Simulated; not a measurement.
# CoHCl₂ (quintet): B2PLYP, RPA-PBE over vertical spin and charge gaps, def2-SVP

How well do these functionals follow the top wave-function level for CoHCl₂ (quintet) over vertical spin and charge gaps?

Computed with an electronic-structure code, Gaussian basis. Level: def2-SVP, all electrons in the functionals, frozen cores in the correlation of double hybrids and RPA.

The runs, in order: B2PLYP, RPA-PBE, at charge 0, quintet; charge 0, triplet; charge 0, septet; charge 1, quartet; charge 1, sextet.

9 further runs of the same task are left out: 2 for a known fault of the program, 2 that didn't finish, 5 set aside as unsound or not needed. Runs told in other sessions of the task aren't counted.

## Step 1: The geometry

The geometry is a PBE0/def2-TZVP stationary point (not a proven minimum).

4 atoms, charge 0, spin multiplicity 5.

Atoms are counted from 1 here; the program's logs count them from 0.

Bond lengths: Co1–Cl2 2.096 Å, Co1–Cl3 2.096 Å, Co1–H4 1.626 Å. Angles: Cl2–Co1–Cl3 128.9°, Cl2–Co1–H4 115.6°, Cl3–Co1–H4 115.6°.

No dispersion term is added.

The geometry shown and the zero of energy belong to the point charge 0, quintet. The yardstick, UCCSD(T), and other wave-function levels (R restricted, U unrestricted, valence and pair active spaces) come from earlier runs.

## Step 2: B2PLYP, charge 0, quintet

Contents of in.yaml:

```yaml
crystal:
  periodic: [false, false, false]
  atoms:
    - {symbol: Co, position_ang: [0.000000, -0.477587, 0.000000]}
    - {symbol: Cl, position_ang: [0.000000, 0.426851, -1.890817]}
    - {symbol: Cl, position_ang: [0.000000, 0.426851, 1.890817]}
    - {symbol: H, position_ang: [0.000000, -2.103857, 0.000000]}
basis:
  gaussian: {orbitals: def2-SVP}
magnetization: {spin_polarized: true, initial_magnetization: 4}
hamiltonian: {xc: {name: B2PLYP}}
correlation: {electrons: outside_noble_gas}
```

The run is started by

```console
dft run in.yaml --threads 1 --pin off --events-out ev --progress --plain --max-ram 4096MiB --backend cpu
```

The program printed:

```text
Functional definition: B2PLYP
  name "B2PLYP"
  cite "Grimme, J. Chem. Phys. 124, 034108 (2006) doi:10.1063/1.2148954"
  cite "Becke, Phys. Rev. A 38, 3098 (1988) doi:10.1103/PhysRevA.38.3098"
  cite "Lee, Yang & Parr, Phys. Rev. B 37, 785 (1988) doi:10.1103/PhysRevB.37.785"
  parameter a = 0.53
  parameter c = 0.27
  exchange = (1 - a)*b88_x + a*exact_x
  correlation = (1 - c)*lyp_c + c*(mp2_os + mp2_ss)
709 factors; integrals over basis functions are off by at most 1.3e-3 eV
mean field evaluation 1: about -62648.0173 eV, gradient 3.5e1 eV
mean field evaluation 2: about -62648.1438 eV, gradient 3.5e1 eV
mean field evaluation 4: about -62653.5711 eV, gradient 2.0e1 eV
mean field evaluation 8: about -62655.3019 eV, gradient 6.2e-1 eV
mean field evaluation 16: about -62655.3226 eV, gradient 9.2e-3 eV
mean field evaluation 32: about -62655.2466 eV, gradient 2.4e-1 eV
mean field evaluation 64: about -62655.2994 eV, gradient 1.3e0 eV
mean field -62655.32258020 eV, -2302.5406355193 hartree, gradient 3.7e-6 eV, S^2 6.016013; 6 other end points of the search recorded, 0 dependent functions left out
19 core orbitals not correlated: weight in the atoms' cores, before any rotation towards them, 1.000 or more for the frozen orbitals, at most 0.000 for the correlated occupied ones
reference -62655.32273080 eV, -2302.5406410538 hartree; 14, 10 occupied and 39, 43 virtual orbitals, 709 factors
second order -16.03054962 eV of doubles, -0.00000000 eV of singles
Total energy: -62659.65097920 eV, -2302.6997012486 hartree
```

Run time: 13 s. Hardware: 1 thread of AMD EPYC 7R13, shared host; peak memory 0.26 GiB.

From the report: ⟨S²⟩ of the determinant 6.016 (pure quintet: 6.00).

## Step 3: B2PLYP, charge 0, triplet

Edit in.yaml of step 2 so:

```diff
@@ -9,3 +9,3 @@
   gaussian: {orbitals: def2-SVP}
-magnetization: {spin_polarized: true, initial_magnetization: 4}
+magnetization: {spin_polarized: true, initial_magnetization: 2}
 hamiltonian: {xc: {name: B2PLYP}}
```

The command is unchanged.

The program printed:

```text
Functional definition: B2PLYP
  name "B2PLYP"
  cite "Grimme, J. Chem. Phys. 124, 034108 (2006) doi:10.1063/1.2148954"
  cite "Becke, Phys. Rev. A 38, 3098 (1988) doi:10.1103/PhysRevA.38.3098"
  cite "Lee, Yang & Parr, Phys. Rev. B 37, 785 (1988) doi:10.1103/PhysRevB.37.785"
  parameter a = 0.53
  parameter c = 0.27
  exchange = (1 - a)*b88_x + a*exact_x
  correlation = (1 - c)*lyp_c + c*(mp2_os + mp2_ss)
709 factors; integrals over basis functions are off by at most 1.3e-3 eV
mean field evaluation 1: about -62643.2484 eV, gradient 5.1e1 eV
mean field evaluation 2: about -62643.3569 eV, gradient 5.1e1 eV
mean field evaluation 4: about -62652.9401 eV, gradient 1.6e1 eV
mean field evaluation 8: about -62654.6707 eV, gradient 2.1e0 eV
mean field evaluation 16: about -62655.1902 eV, gradient 2.7e-1 eV
mean field evaluation 32: about -62655.1964 eV, gradient 6.3e-6 eV
mean field evaluation 64: about -62655.2199 eV, gradient 7.1e-2 eV
mean field evaluation 96: about -62648.8887 eV, gradient 1.7e1 eV
mean field evaluation 128: about -62655.1181 eV, gradient 2.1e-3 eV
mean field evaluation 160: about -62655.2712 eV, gradient 1.2e-2 eV
mean field evaluation 192: about -62655.2712 eV, gradient 1.9e-2 eV
mean field evaluation 224: about -62655.1181 eV, gradient 1.8e-6 eV
mean field evaluation 256: about -62655.2296 eV, gradient 3.8e-1 eV
mean field evaluation 288: about -62652.7357 eV, gradient 7.7e0 eV
mean field evaluation 320: about -62655.2657 eV, gradient 1.3e-1 eV
mean field evaluation 352: about -62655.1928 eV, gradient 4.7e-1 eV
mean field evaluation 384: about -62652.8853 eV, gradient 5.3e0 eV
mean field evaluation 416: about -62655.2714 eV, gradient 3.9e-3 eV
mean field -62655.27148569 eV, -2302.5387578308 hartree, gradient 7.4e-10 eV, S^2 2.635200; 17 other end points of the search recorded, 0 dependent functions left out
19 core orbitals not correlated: weight in the atoms' cores, before any rotation towards them, 1.000 or more for the frozen orbitals, at most 0.000 for the correlated occupied ones
reference -62655.27163209 eV, -2302.5387632110 hartree; 13, 11 occupied and 40, 42 virtual orbitals, 709 factors
second order -15.74560053 eV of doubles, -0.00000000 eV of singles
Total energy: -62659.52294424 eV, -2302.6949960507 hartree
```

Run time: 2 min. Hardware: 1 thread of AMD EPYC 7R13, shared host; peak memory 0.29 GiB.

From the report: ⟨S²⟩ of the determinant 2.635 (pure triplet: 2.00). The determinant of B2PLYP (⟨S²⟩ 2.64) is far from a pure spin state, so its energy mixes those of several spin states; that is harmless only where they are near-degenerate.

From charge 0, quintet: +12.4 kJ/mol.

## Step 4: B2PLYP, charge 0, septet

Edit in.yaml of step 3 so:

```diff
@@ -9,3 +9,3 @@
   gaussian: {orbitals: def2-SVP}
-magnetization: {spin_polarized: true, initial_magnetization: 2}
+magnetization: {spin_polarized: true, initial_magnetization: 6}
 hamiltonian: {xc: {name: B2PLYP}}
```

Same command.

The program printed:

```text
Functional definition: B2PLYP
  name "B2PLYP"
  cite "Grimme, J. Chem. Phys. 124, 034108 (2006) doi:10.1063/1.2148954"
  cite "Becke, Phys. Rev. A 38, 3098 (1988) doi:10.1103/PhysRevA.38.3098"
  cite "Lee, Yang & Parr, Phys. Rev. B 37, 785 (1988) doi:10.1103/PhysRevB.37.785"
  parameter a = 0.53
  parameter c = 0.27
  exchange = (1 - a)*b88_x + a*exact_x
  correlation = (1 - c)*lyp_c + c*(mp2_os + mp2_ss)
711 factors; integrals over basis functions are off by at most 1.3e-3 eV
mean field evaluation 1: about -62644.8186 eV, gradient 1.4e1 eV
mean field evaluation 2: about -62645.0100 eV, gradient 1.4e1 eV
mean field evaluation 4: about -62645.7647 eV, gradient 1.6e1 eV
mean field evaluation 8: about -62647.4567 eV, gradient 1.8e0 eV
mean field evaluation 16: about -62647.5926 eV, gradient 6.1e-2 eV
mean field evaluation 32: about -62647.5927 eV, gradient 5.3e-6 eV
mean field evaluation 64: about -62647.5804 eV, gradient 3.0e-1 eV
mean field -62647.59274376 eV, -2302.2565692697 hartree, gradient 4.5e-6 eV, S^2 12.016243; 6 other end points of the search recorded, 0 dependent functions left out
19 core orbitals not correlated: weight in the atoms' cores, before any rotation towards them, 1.000 or more for the frozen orbitals, at most 0.000 for the correlated occupied ones
reference -62647.59288779 eV, -2302.2565745625 hartree; 15, 9 occupied and 38, 44 virtual orbitals, 711 factors
second order -16.40314522 eV of doubles, -0.00000000 eV of singles
Total energy: -62652.02173699 eV, -2302.4193317690 hartree
```

It took 25 s on 1 thread of AMD EPYC 7R13, shared host; peak memory 0.26 GiB.

From the report: ⟨S²⟩ of the determinant 12.016 (pure septet: 12.00).

From charge 0, quintet: +736.1 kJ/mol.

## Step 5: B2PLYP, charge 1, quartet

Edit in.yaml of step 4 so:

```diff
@@ -9,3 +9,4 @@
   gaussian: {orbitals: def2-SVP}
-magnetization: {spin_polarized: true, initial_magnetization: 6}
+total_charge: 1
+magnetization: {spin_polarized: true, initial_magnetization: 3}
 hamiltonian: {xc: {name: B2PLYP}}
```

Same command.

The program printed:

```text
Functional definition: B2PLYP
  name "B2PLYP"
  cite "Grimme, J. Chem. Phys. 124, 034108 (2006) doi:10.1063/1.2148954"
  cite "Becke, Phys. Rev. A 38, 3098 (1988) doi:10.1103/PhysRevA.38.3098"
  cite "Lee, Yang & Parr, Phys. Rev. B 37, 785 (1988) doi:10.1103/PhysRevB.37.785"
  parameter a = 0.53
  parameter c = 0.27
  exchange = (1 - a)*b88_x + a*exact_x
  correlation = (1 - c)*lyp_c + c*(mp2_os + mp2_ss)
705 factors; integrals over basis functions are off by at most 1.3e-3 eV
mean field evaluation 1: about -62582.5632 eV, gradient 1.2e2 eV
mean field evaluation 2: about -62582.6792 eV, gradient 1.2e2 eV
mean field evaluation 4: about -62611.3307 eV, gradient 8.7e1 eV
mean field evaluation 8: about -62642.3488 eV, gradient 7.2e0 eV
mean field evaluation 16: about -62643.8389 eV, gradient 5.3e-1 eV
mean field evaluation 32: about -62643.8838 eV, gradient 1.0e-4 eV
mean field evaluation 64: about -62635.5089 eV, gradient 2.5e1 eV
mean field evaluation 96: about -62626.0032 eV, gradient 2.6e1 eV
mean field evaluation 128: about -62643.4447 eV, gradient 2.2e0 eV
mean field evaluation 160: about -62643.9954 eV, gradient 8.9e-4 eV
mean field evaluation 192: about -62641.0418 eV, gradient 3.4e-2 eV
mean field evaluation 224: about -62643.9504 eV, gradient 4.2e0 eV
mean field evaluation 256: about -62644.3275 eV, gradient 3.8e-4 eV
mean field evaluation 288: about -62644.1894 eV, gradient 1.7e-3 eV
mean field evaluation 320: about -62643.9857 eV, gradient 6.6e0 eV
mean field evaluation 352: about -62644.7807 eV, gradient 8.8e-2 eV
mean field evaluation 384: about -62644.7838 eV, gradient 8.8e-2 eV
mean field evaluation 416: about -62642.0005 eV, gradient 7.2e0 eV
mean field evaluation 448: about -62644.7057 eV, gradient 8.2e-1 eV
mean field evaluation 480: about -62644.6845 eV, gradient 1.0e-3 eV
mean field -62644.78539254 eV, -2302.1534010152 hartree, gradient 2.4e-6 eV, S^2 4.458055; 17 other end points of the search recorded, 0 dependent functions left out
19 core orbitals not correlated: weight in the atoms' cores, before any rotation towards them, 1.000 or more for the frozen orbitals, at most 0.000 for the correlated occupied ones
reference -62644.78554811 eV, -2302.1534067324 hartree; 13, 10 occupied and 40, 43 virtual orbitals, 705 factors
second order -16.67901682 eV of doubles, -0.00000000 eV of singles
Total energy: -62649.28888265 eV, -2302.3189012243 hartree
```

It took 92 s on 1 thread of AMD EPYC 7R13, shared host; peak memory 0.31 GiB.

From the report: ⟨S²⟩ of the determinant 4.458 (pure quartet: 3.75). The determinant of B2PLYP (⟨S²⟩ 4.46) is far from a pure spin state, so its energy mixes those of several spin states; that is harmless only where they are near-degenerate.

From charge 0, quintet: +999.8 kJ/mol.

## Step 6: B2PLYP, charge 1, sextet

Edit in.yaml of step 5 so:

```diff
@@ -10,3 +10,3 @@
 total_charge: 1
-magnetization: {spin_polarized: true, initial_magnetization: 3}
+magnetization: {spin_polarized: true, initial_magnetization: 5}
 hamiltonian: {xc: {name: B2PLYP}}
```

The command is unchanged.

The program printed:

```text
Functional definition: B2PLYP
  name "B2PLYP"
  cite "Grimme, J. Chem. Phys. 124, 034108 (2006) doi:10.1063/1.2148954"
  cite "Becke, Phys. Rev. A 38, 3098 (1988) doi:10.1103/PhysRevA.38.3098"
  cite "Lee, Yang & Parr, Phys. Rev. B 37, 785 (1988) doi:10.1103/PhysRevB.37.785"
  parameter a = 0.53
  parameter c = 0.27
  exchange = (1 - a)*b88_x + a*exact_x
  correlation = (1 - c)*lyp_c + c*(mp2_os + mp2_ss)
709 factors; integrals over basis functions are off by at most 1.3e-3 eV
mean field evaluation 1: about -62574.4884 eV, gradient 1.3e2 eV
mean field evaluation 2: about -62574.6226 eV, gradient 1.3e2 eV
mean field evaluation 4: about -62633.5438 eV, gradient 3.5e1 eV
mean field evaluation 8: about -62643.3758 eV, gradient 2.9e0 eV
mean field evaluation 16: about -62643.6307 eV, gradient 5.1e-1 eV
mean field evaluation 32: about -62644.1210 eV, gradient 4.1e-1 eV
mean field evaluation 64: about -62643.8283 eV, gradient 4.7e-1 eV
mean field evaluation 96: about -62644.0268 eV, gradient 3.0e0 eV
mean field evaluation 128: about -62644.2849 eV, gradient 1.0e-1 eV
mean field evaluation 160: about -62638.9661 eV, gradient 9.1e0 eV
mean field evaluation 192: about -62643.6939 eV, gradient 2.1e0 eV
mean field -62644.28616775 eV, -2302.1350548426 hartree, gradient 1.6e-6 eV, S^2 8.771116; 11 other end points of the search recorded, 0 dependent functions left out
19 core orbitals not correlated: weight in the atoms' cores, before any rotation towards them, 1.000 or more for the frozen orbitals, at most 0.000 for the correlated occupied ones
reference -62644.28632227 eV, -2302.1350605210 hartree; 14, 9 occupied and 39, 44 virtual orbitals, 709 factors
second order -15.95737647 eV of doubles, -0.00000000 eV of singles
Total energy: -62648.59481392 eV, -2302.2933946686 hartree
```

It took 50 s on 1 thread of AMD EPYC 7R13, shared host; peak memory 0.3 GiB.

From the report: ⟨S²⟩ of the determinant 8.771 (pure sextet: 8.75).

From charge 0, quintet: +1066.8 kJ/mol.

(Part 1 of 2 ends here.)
